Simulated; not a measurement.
# C₂H₉NSi: single points with varied inputs, part 2 of 2

Gaussian basis; the settings change from run to run.

### 6 revPBE0/aug-cc-pVDZ

This run has unrestricted orbitals, density fitting with cc-pVTZ-jkfit.

File in.yaml:

```yaml
crystal:
  periodic: [false, false, false]
  atoms:
    - {symbol: C, position_ang: [-1.322229, 1.330385, -0.520874]}
    - {symbol: C, position_ang: [-0.660039, 0.345609, 0.438443]}
    - {symbol: Si, position_ang: [0.768147, -0.585501, -0.331811]}
    - {symbol: N, position_ang: [1.481648, -1.646206, 0.824302]}
    - {symbol: H, position_ang: [-1.733547, 0.819424, -1.395690]}
    - {symbol: H, position_ang: [-2.143220, 1.870690, -0.042990]}
    - {symbol: H, position_ang: [-0.608909, 2.074000, -0.886144]}
    - {symbol: H, position_ang: [-1.385229, -0.387199, 0.806955]}
    - {symbol: H, position_ang: [-0.287041, 0.873738, 1.324314]}
    - {symbol: H, position_ang: [1.703703, 0.431085, -0.911502]}
    - {symbol: H, position_ang: [0.307877, -1.446852, -1.456757]}
    - {symbol: H, position_ang: [1.890447, -1.272924, 1.666352]}
    - {symbol: H, position_ang: [2.008793, -2.440948, 0.500204]}
basis:
  gaussian: {orbitals: aug-cc-pVDZ, fitting: {mean_field: cc-pVTZ-jkfit}}
magnetization: {spin_polarized: true, initial_magnetization: 0}
hamiltonian: {xc: {name: revPBE0}}
```

Run with:

```
$ dft run in.yaml --threads 4 --pin off --events-out ev --progress --plain --max-ram 10444MiB
```

What it wrote:

```text
Functional definition: revPBE0
  name "revPBE0"
  cite "Zhang & Yang, Phys. Rev. Lett. 80, 890 (1998) doi:10.1103/PhysRevLett.80.890"
  cite "Adamo & Barone, J. Chem. Phys. 110, 6158 (1999) doi:10.1063/1.478522"
  cite "Perdew, Burke & Ernzerhof, Phys. Rev. Lett. 77, 3865 (1996) doi:10.1103/PhysRevLett.77.3865"
  parameter a = 0.25
  parameter kappa = 1.245
  parameter beta = 0.06672455060314922
  exchange = (1 - a)*pbe_x(kappa = kappa, mu = beta*pi^2/3) + a*exact_x
  correlation = pbe_c(beta = beta)
628 factors; integrals over basis functions are off by at most 1.7e-1 eV
mean field evaluation 1: about -11573.3405 eV, gradient 5.5e1 eV
mean field evaluation 2: about -11561.8044 eV, gradient 7.0e1 eV
mean field evaluation 4: about -11586.5788 eV, gradient 4.2e0 eV
mean field evaluation 8: about -11586.6600 eV, gradient 4.4e-2 eV
mean field -11586.65997928 eV, -425.8019005185 hartree, gradient 5.0e-5 eV, S^2 0.000000; 0 other end points of the search recorded, 0 dependent functions left out
reference -11586.66005795 eV, -425.8019034095 hartree; 21, 21 occupied and 156, 156 virtual orbitals, 628 factors
Total energy: -11586.66005795 eV, -425.8019034095 hartree
```

It took 3.1 s on 4 threads of Arm Neoverse V1, shared host.

⟨S²⟩ 0.000.

### 7 r2SCAN50/aug-cc-pVDZ

This run has charge +1, multiplicity 2.

Edit in.yaml of step 6 so:

```diff
@@ -17,4 +17,5 @@
 basis:
-  gaussian: {orbitals: aug-cc-pVDZ, fitting: {mean_field: cc-pVTZ-jkfit}}
-magnetization: {spin_polarized: true, initial_magnetization: 0}
-hamiltonian: {xc: {name: revPBE0}}
+  gaussian: {orbitals: aug-cc-pVDZ}
+total_charge: 1
+magnetization: {spin_polarized: true, initial_magnetization: 1}
+hamiltonian: {xc: {name: r2SCAN50}}
```

The command is unchanged.

What it wrote (excerpt; [...] marks lines left out):

```text
Functional definition: r2SCAN50
  name "r2SCAN50"
  cite "Bursch, Neugebauer, Ehlert & Grimme, J. Chem. Phys. 156, 134105 (2022) doi:10.1063/5.0086040"
  cite "Furness, Kaplan, Ning, Perdew & Sun, J. Phys. Chem. Lett. 11, 8208 (2020) doi:10.1021/acs.jpclett.0c02405"
  cite "Furness, Kaplan, Ning, Perdew & Sun, J. Phys. Chem. Lett. 11, 9248 (2020) doi:10.1021/acs.jpclett.0c03077"
  parent r2scan
[...]
1758 factors; their error is unknown
[...]
mean field -11576.48023522 eV, -425.4278018242 hartree, gradient 5.7e-5 eV, S^2 0.768673; 2 other end points of the search recorded, 0 dependent functions left out
reference -11576.48024907 eV, -425.4278023332 hartree; 21, 20 occupied and 156, 157 virtual orbitals, 1758 factors
Total energy: -11576.48024907 eV, -425.4278023332 hartree
```

Run time: 11 s. Hardware: 4 threads of Arm Neoverse V1, shared host; peak memory 0.68 GiB.

⟨S²⟩ 0.769.

### 8 HSE06/6-31++G**

This run has D3(BJ) dispersion.

Edit in.yaml of step 7 so:

```diff
@@ -17,5 +17,4 @@
 basis:
-  gaussian: {orbitals: aug-cc-pVDZ}
-total_charge: 1
-magnetization: {spin_polarized: true, initial_magnetization: 1}
-hamiltonian: {xc: {name: r2SCAN50}}
+  gaussian: {orbitals: "6-31++G**"}
+hamiltonian: {xc: {name: HSE06}, dispersion: d3bj}
+output: {forces: true}
```

Same command.

What it wrote (excerpt; [...] marks lines left out):

```text
Functional definition: HSE06
  name "HSE06"
  cite "Heyd, Scuseria & Ernzerhof, J. Chem. Phys. 118, 8207 (2003) doi:10.1063/1.1564060"
  cite "Krukau, Vydrov, Izmaylov & Scuseria, J. Chem. Phys. 125, 224106 (2006) doi:10.1063/1.2404663"
  cite "Heyd & Scuseria, J. Chem. Phys. 120, 7274 (2004) doi:10.1063/1.1668634"
  cite "Ernzerhof & Perdew, J. Chem. Phys. 109, 3313 (1998) doi:10.1063/1.476928"
  cite "Perdew, Burke & Ernzerhof, Phys. Rev. Lett. 77, 3865 (1996) doi:10.1103/PhysRevLett.77.3865"
  parent pbe
[...]
  # The whole range is PBE's own exchange, as in plane waves. The composition of these papers is wPBEh.
[...]
1220 factors; integrals over basis functions are off by at most 7.6e-4 eV
151 factors; integrals over basis functions are off by at most 1.2e-6 eV
[...]
Atom 3 at     1.481648    -1.646206     0.824302 Å, force     0.083195    -0.162909     0.172282 eV/Å
Atom 4 at    -1.733547     0.819424    -1.395690 Å, force    -0.040544    -0.033560    -0.067651 eV/Å
Atom 5 at    -2.143220     1.870690    -0.042990 Å, force    -0.066604     0.045059     0.034265 eV/Å
Atom 6 at    -0.608909     2.074000    -0.886144 Å, force     0.048812     0.066799    -0.028005 eV/Å
Atom 7 at    -1.385229    -0.387199     0.806955 Å, force    -0.055796    -0.053978     0.030604 eV/Å
Atom 8 at    -0.287041     0.873738     1.324314 Å, force     0.017929     0.041897     0.069046 eV/Å
Atom 9 at     1.703703     0.431085    -0.911502 Å, force     0.034140     0.027920    -0.018191 eV/Å
Atom 10 at     0.307877    -1.446852    -1.456757 Å, force    -0.003050    -0.023789    -0.022150 eV/Å
Atom 11 at     1.890447    -1.272924     1.666352 Å, force     0.045780     0.027958     0.119454 eV/Å
Atom 12 at     2.008793    -2.440948     0.500204 Å, force     0.057998    -0.117257    -0.018395 eV/Å
Dipole moment:     0.118996     0.005878     0.160232 e Å
```

Wall time 2.3 s (4 threads of Arm Neoverse V1, shared host).

Largest force 0.356 eV/Å, dipole 0.96 D.

### 9 r2SCAN0/def2-SVP

This run has multiplicity 3, D3(BJ) with three-body dispersion, high accuracy.

Edit in.yaml of step 8 so:

```diff
@@ -17,4 +17,6 @@
 basis:
-  gaussian: {orbitals: "6-31++G**"}
-hamiltonian: {xc: {name: HSE06}, dispersion: d3bj}
+  gaussian: {orbitals: def2-SVP}
+magnetization: {spin_polarized: true, initial_magnetization: 2}
+hamiltonian: {xc: {name: r2SCAN0}, dispersion: d3bjatm}
+accuracy: high
 output: {forces: true}
```

The command is unchanged.

What it wrote (excerpt; [...] marks lines left out):

```text
Functional definition: r2SCAN0
  name "r2SCAN0"
  cite "Bursch, Neugebauer, Ehlert & Grimme, J. Chem. Phys. 156, 134105 (2022) doi:10.1063/5.0086040"
  cite "Furness, Kaplan, Ning, Perdew & Sun, J. Phys. Chem. Lett. 11, 8208 (2020) doi:10.1021/acs.jpclett.0c02405"
  cite "Furness, Kaplan, Ning, Perdew & Sun, J. Phys. Chem. Lett. 11, 9248 (2020) doi:10.1021/acs.jpclett.0c03077"
  parent r2scan
[...]
2554 factors; integrals over basis functions are off by at most 7.6e-9 eV
[...]
mean field -11574.34593761 eV, -425.3493678339 hartree, gradient 5.8e-8 eV, S^2 2.007830; 2 other end points of the search recorded, 0 dependent functions left out
[...]
reference -11574.34593943 eV, -425.3493679006 hartree; 22, 20 occupied and 83, 85 virtual orbitals, 2554 factors
Total energy: -11574.42622022 eV, -425.3523181651 hartree
[...]
Atom 3 at     1.481648    -1.646206     0.824302 Å, force     0.301861    -0.146032     0.288655 eV/Å
Atom 4 at    -1.733547     0.819424    -1.395690 Å, force    -0.029132    -0.062068    -0.112805 eV/Å
Atom 5 at    -2.143220     1.870690    -0.042990 Å, force    -0.144448     0.086207     0.121144 eV/Å
Atom 6 at    -0.608909     2.074000    -0.886144 Å, force     0.086979     0.067865    -0.026507 eV/Å
Atom 7 at    -1.385229    -0.387199     0.806955 Å, force    -0.120825    -0.077825     0.067702 eV/Å
Atom 8 at    -0.287041     0.873738     1.324314 Å, force    -0.022623     0.004704     0.058936 eV/Å
Atom 9 at     1.703703     0.431085    -0.911502 Å, force     0.255575    -0.213378     0.218594 eV/Å
Atom 10 at     0.307877    -1.446852    -1.456757 Å, force     0.124098    -0.088027     0.160851 eV/Å
Atom 11 at     1.890447    -1.272924     1.666352 Å, force     0.559585     0.918989     2.447652 eV/Å
Atom 12 at     2.008793    -2.440948     0.500204 Å, force     1.006216    -2.692258    -0.820269 eV/Å
Dipole moment:    -0.149103     0.046741     0.102222 e Å
```

Wall time 18 s (4 threads of Arm Neoverse V1, shared host); peak memory 0.78 GiB.

Largest force 3.742 eV/Å, dipole 0.90 D, ⟨S²⟩ 2.008.

### 10 HSE06/aug-cc-pVTZ

Options: charge +1, multiplicity 2, a grid of angular degree 11, finite nuclei.

Edit in.yaml of step 9 so:

```diff
@@ -17,6 +17,6 @@
 basis:
-  gaussian: {orbitals: def2-SVP}
-magnetization: {spin_polarized: true, initial_magnetization: 2}
-hamiltonian: {xc: {name: r2SCAN0}, dispersion: d3bjatm}
-accuracy: high
+  gaussian: {orbitals: aug-cc-pVTZ, final_grid: {core_spheres: 5, valence_spheres: 4, degree: 11}, nuclear_model: gaussian}
+total_charge: 1
+magnetization: {spin_polarized: true, initial_magnetization: 1}
+hamiltonian: {xc: {name: HSE06}}
 output: {forces: true}
```

Same command.

What it wrote:

```text
Functional definition: HSE06
  name "HSE06"
  cite "Heyd, Scuseria & Ernzerhof, J. Chem. Phys. 118, 8207 (2003) doi:10.1063/1.1564060"
  cite "Krukau, Vydrov, Izmaylov & Scuseria, J. Chem. Phys. 125, 224106 (2006) doi:10.1063/1.2404663"
  cite "Heyd & Scuseria, J. Chem. Phys. 120, 7274 (2004) doi:10.1063/1.1668634"
  cite "Ernzerhof & Perdew, J. Chem. Phys. 109, 3313 (1998) doi:10.1063/1.476928"
  cite "Perdew, Burke & Ernzerhof, Phys. Rev. Lett. 77, 3865 (1996) doi:10.1103/PhysRevLett.77.3865"
  parent pbe
  parameter a = 0.25
  parameter omega = 0.11/bohr
  # The whole range is PBE's own exchange, as in plane waves. The composition of these papers is wPBEh.
  exchange = pbe_x - a*pbe_x_sr(omega) + a*exact_x_sr(omega)
  correlation = pbe_c
1529 factors; their error is unknown
165 factors; integrals over basis functions are off by at most 1.4e-6 eV
mean field evaluation 1: about -11546.8575 eV, gradient 7.7e1 eV
mean field evaluation 2: about -11477.0906 eV, gradient 1.3e2 eV
mean field evaluation 4: about -11571.3331 eV, gradient 1.8e1 eV
mean field evaluation 8: about -11573.5516 eV, gradient 6.9e-1 eV
mean field evaluation 16: about -11573.5667 eV, gradient 9.3e-3 eV
mean field -11573.56671172 eV, -425.3207318106 hartree, gradient 5.8e-5 eV, S^2 0.760518; 1 other end points of the search recorded, 0 dependent functions left out
the calculation of the forces begins
reference -11573.56673901 eV, -425.3207328133 hartree; 21, 20 occupied and 374, 375 virtual orbitals, 1529 factors
Total energy: -11573.56673901 eV, -425.3207328133 hartree
Atom 0 at    -1.322229     1.330385    -0.520874 Å, force     0.520021    -0.184606    -0.628745 eV/Å
Atom 1 at    -0.660039     0.345609     0.438443 Å, force    -1.093108     1.005464     1.172116 eV/Å
Atom 2 at     0.768147    -0.585501    -0.331811 Å, force    -1.418872    -0.304615    -1.740139 eV/Å
Atom 3 at     1.481648    -1.646206     0.824302 Å, force     1.287250     0.612914    -0.196421 eV/Å
Atom 4 at    -1.733547     0.819424    -1.395690 Å, force    -0.080373     0.036991     0.046272 eV/Å
Atom 5 at    -2.143220     1.870690    -0.042990 Å, force    -0.002455    -0.131467     0.202169 eV/Å
Atom 6 at    -0.608909     2.074000    -0.886144 Å, force    -0.058550     0.038124     0.078294 eV/Å
Atom 7 at    -1.385229    -0.387199     0.806955 Å, force     0.215949    -0.262425    -0.166512 eV/Å
Atom 8 at    -0.287041     0.873738     1.324314 Å, force     0.253219    -0.128916    -0.141796 eV/Å
Atom 9 at     1.703703     0.431085    -0.911502 Å, force     0.464168     0.149417     0.414326 eV/Å
Atom 10 at     0.307877    -1.446852    -1.456757 Å, force     0.217662    -0.023695     0.153466 eV/Å
Atom 11 at     1.890447    -1.272924     1.666352 Å, force    -0.108971     0.014367     0.664087 eV/Å
Atom 12 at     2.008793    -2.440948     0.500204 Å, force    -0.195942    -0.821551     0.142883 eV/Å
Dipole moment:     0.608649    -0.395664     0.355068 e Å
```

It took 17 s on 4 threads of Arm Neoverse V1, shared host; peak memory 1.9 GiB.

Largest force 2.266 eV/Å, ⟨S²⟩ 0.761.

### 11 All runs side by side

```
               level  charge  multiplicity              geometry  functions  energy (eV)   time
       HF/def2-TZVPD       0             1               relaxed        235   -11566.329   13 s
      revPBE/cc-pVDZ       0             1                shaken        105   -11581.252  1.1 s
       HSE06/cc-pVTZ       0             1  shaken, point charge        250   -11578.117  3.5 s
     SPW92/def2-SVPD       0             1                shaken        156   -11512.707  1.1 s
 revPBE0/aug-cc-pVDZ       0             1               relaxed        177   -11586.660  3.1 s
r2SCAN50/aug-cc-pVDZ       1             2               relaxed        177   -11576.480   11 s
     HSE06/6-31++G**       0             1               relaxed        134   -11581.199  2.3 s
    r2SCAN0/def2-SVP       0             3               relaxed        105   -11574.426   18 s
   HSE06/aug-cc-pVTZ       1             2               relaxed        395   -11573.567   17 s
```

### 12 Outcome

The summary covers parts 1 to 2.

| quantity | value |
| --- | --- |
| runs | 9 |
| quickest | SPW92/def2-SVPD, 1.1 s |
| slowest | r2SCAN0/def2-SVP, 18 s |
| spread of total energies, same state and geometry | 20.3 eV |

In words: Run time spans a factor of 17, from SPW92/def2-SVPD to r2SCAN0/def2-SVP. The jobs differ in tasks and options as well as level. Total energies at one charge and spin differ by 20 eV between levels, so only differences within one level mean anything. Some of these runs are scalar-relativistic and others not, which shifts the totals of all-electron atoms past neon by eV; core potentials, where a basis has them, take the core out of the total altogether. At the PBE0-D4/def2-TZVP geometry and in the same state, runs without warnings or point charges leave forces up to 0.36 eV/Å (HSE06/6-31++G**), against 22.0 eV/Å where the atoms were moved.
